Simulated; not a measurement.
# ZrC (singlet): trial inputs and their diagnosis

3 inputs are run for ZrC (singlet) as typed; the log has to tell whether the result can be used and what must change.

Computed with an electronic-structure code, Gaussian basis. Level: the settings change from run to run.

1 further run of the same task is left out (for a known fault of the program).

## 1. The geometry

The geometry is a PBE0/def2-TZVP stationary point (not a proven minimum). No spin-orbit coupling is included. Elements past krypton take def2 core potentials.

2 atoms, charge 0, spin multiplicity 1.

Atoms are counted from 1 here; the program's logs count them from 0.

Bond lengths: Zr1–C2 1.711 Å.

## 2. Input 1

Contents of in.yaml:

```yaml
crystal:
  periodic: [false, false, false]
  atoms:
    - {symbol: Zr, position_ang: [0.000000, 0.000000, 0.000000]}
    - {symbol: C, position_ang: [0.000000, 0.000000, 1.711236]}
basis:
  gaussian: {orbitals: def2-TZVPP}
correlation: {active_space: {window: {electrons: 40, orbitals: 30}}}
scf: {lower_state_search: off}
```

Run with:

```sh
dft run in.yaml --threads 1 --pin off --events-out ev --progress --plain --max-ram 2393MiB
```

The program printed:

```text
Functional definition: HF
  name "HF"
  cite "Fock, Z. Phys. 61, 126 (1930) doi:10.1007/BF01340294"
  parent pbe
  exchange = exact_x
  correlation = 0
these checks for a lower state are left out or cut short: stability, starts, cluster_reference, orbital_swaps, neighbouring_geometries, increment
577 factors; integrals over basis functions are off by at most 7.8e-4 eV
mean field evaluation 1: about -2273.1042 eV, gradient 7.8e1 eV
mean field evaluation 2: about -2273.1203 eV, gradient 7.8e1 eV
mean field evaluation 4: about -2288.7210 eV, gradient 1.4e1 eV
mean field evaluation 8: about -2289.7280 eV, gradient 1.3e0 eV
mean field evaluation 16: about -2289.9530 eV, gradient 1.3e-4 eV
mean field -2289.95296591 eV, -84.1542193113 hartree, gradient 2.7e-6 eV, S^2 0.000000; 0 other end points of the search recorded, 0 dependent functions left out
reference -2289.95296591 eV, -84.1542193113 hartree; 9, 9 occupied and 78, 78 virtual orbitals, 577 factors
Error: 40 electrons in 30 orbitals form no window around the highest filled level of the reference
```

Run time: 0.45 s. Hardware: 1 thread of Arm Neoverse V2, shared host.

**Diagnosis.** The run stopped with an error. The active window can't be built from these electrons and orbitals. Cure: choose counts that fit the spin, the electrons and the basis.

## 3. Input 2

Contents of in.yaml:

```yaml
crystal:
  periodic: [false, false, false]
  atoms:
    - {symbol: Zr, position_ang: [0.000000, 0.000000, 0.000000]}
    - {symbol: C, position_ang: [0.000000, 0.000000, 1.711236]}
basis:
  gaussian: {orbitals: def2-SVP}
magnetization: {spin_polarized: false, initial_magnetization: 1}
hamiltonian: {xc: hf}
scf: {lower_state_search: full}
output: {orbitals: {seedname: orbitals}}
```

Launched as before.

The program printed:

```text
Error: a molecule whose nuclei and cores have a total charge of 18 cannot have a net charge of 0 together with 1 unpaired electrons
```

It took 0.03 s on 1 thread of Arm Neoverse V2, shared host.

**Diagnosis.** The run was refused. The number of unpaired electrons doesn't fit the electron count. Fix: make charge and initial_magnetization agree.

## 4. Input 3

Contents of in.yaml:

```yaml
crystal:
  periodic: [false, false, false]
  atoms:
    - {symbol: Zr, position_ang: [0.000000, 0.000000, 0.000000]}
    - {symbol: C, position_ang: [0.000000, 0.000000, 1.711236]}
basis:
  gaussian: {orbitals: def2-mTZVP}
magnetization: {spin_polarized: false}
correlation: {method: mrci, electrons: valence}
output: {forces: true}
```

The command is unchanged.

The program printed:

```text
Error: YAML parse error: error: line 9 column 23: unknown variant `mrci`, expected one of mp2, rpa, ccsd, ccsd_t, bccd, bccd_t, ccsdt, ccsdt_q, ccsdt_q_b, ccsdtq, fci, sc_nevpt2, fic_nevpt4_sd, fic_mrcisd_q, fic_mrcisd_q_relaxed
  --> <input>:9:23
   |
 7 |   gaussian: {orbitals: def2-mTZVP}
 8 | magnetization: {spin_polarized: false}
 9 | correlation: {method: mrci, electrons: valence}
   |                       ^ unknown variant `mrci`, expected one of mp2, rpa, ccsd, ccsd_t, bccd, bccd_t, ccsdt, ccsdt_q, ccsdt_q_b, ccsdtq, fci, sc_nevpt2, fic_nevpt4_sd, fic_mrcisd_q, fic_mrcisd_q_relaxed
10 | output: {forces: true}
   |
```

Wall time 0.03 s (1 thread of Arm Neoverse V2, shared host).

**Diagnosis.** The run was refused. The method's name isn't one that the program knows. Cure: name one from the list in the message.

## 5. Summary

| input | level | ended | cause | time |
| --- | --- | --- | --- | --- |
| 1 | CASSCF(40,30)/def2-TZVPP | stopped by an error | the active window can't be built from these electrons and orbitals | 0.45 s |
| 2 | HF/def2-SVP | refused | the number of unpaired electrons doesn't fit the electron count | 0.03 s |
| 3 | 'mrci'/def2-mTZVP | refused | the method's name isn't one that the program knows | 0.03 s |

1 stopped by an error, 2 refused.
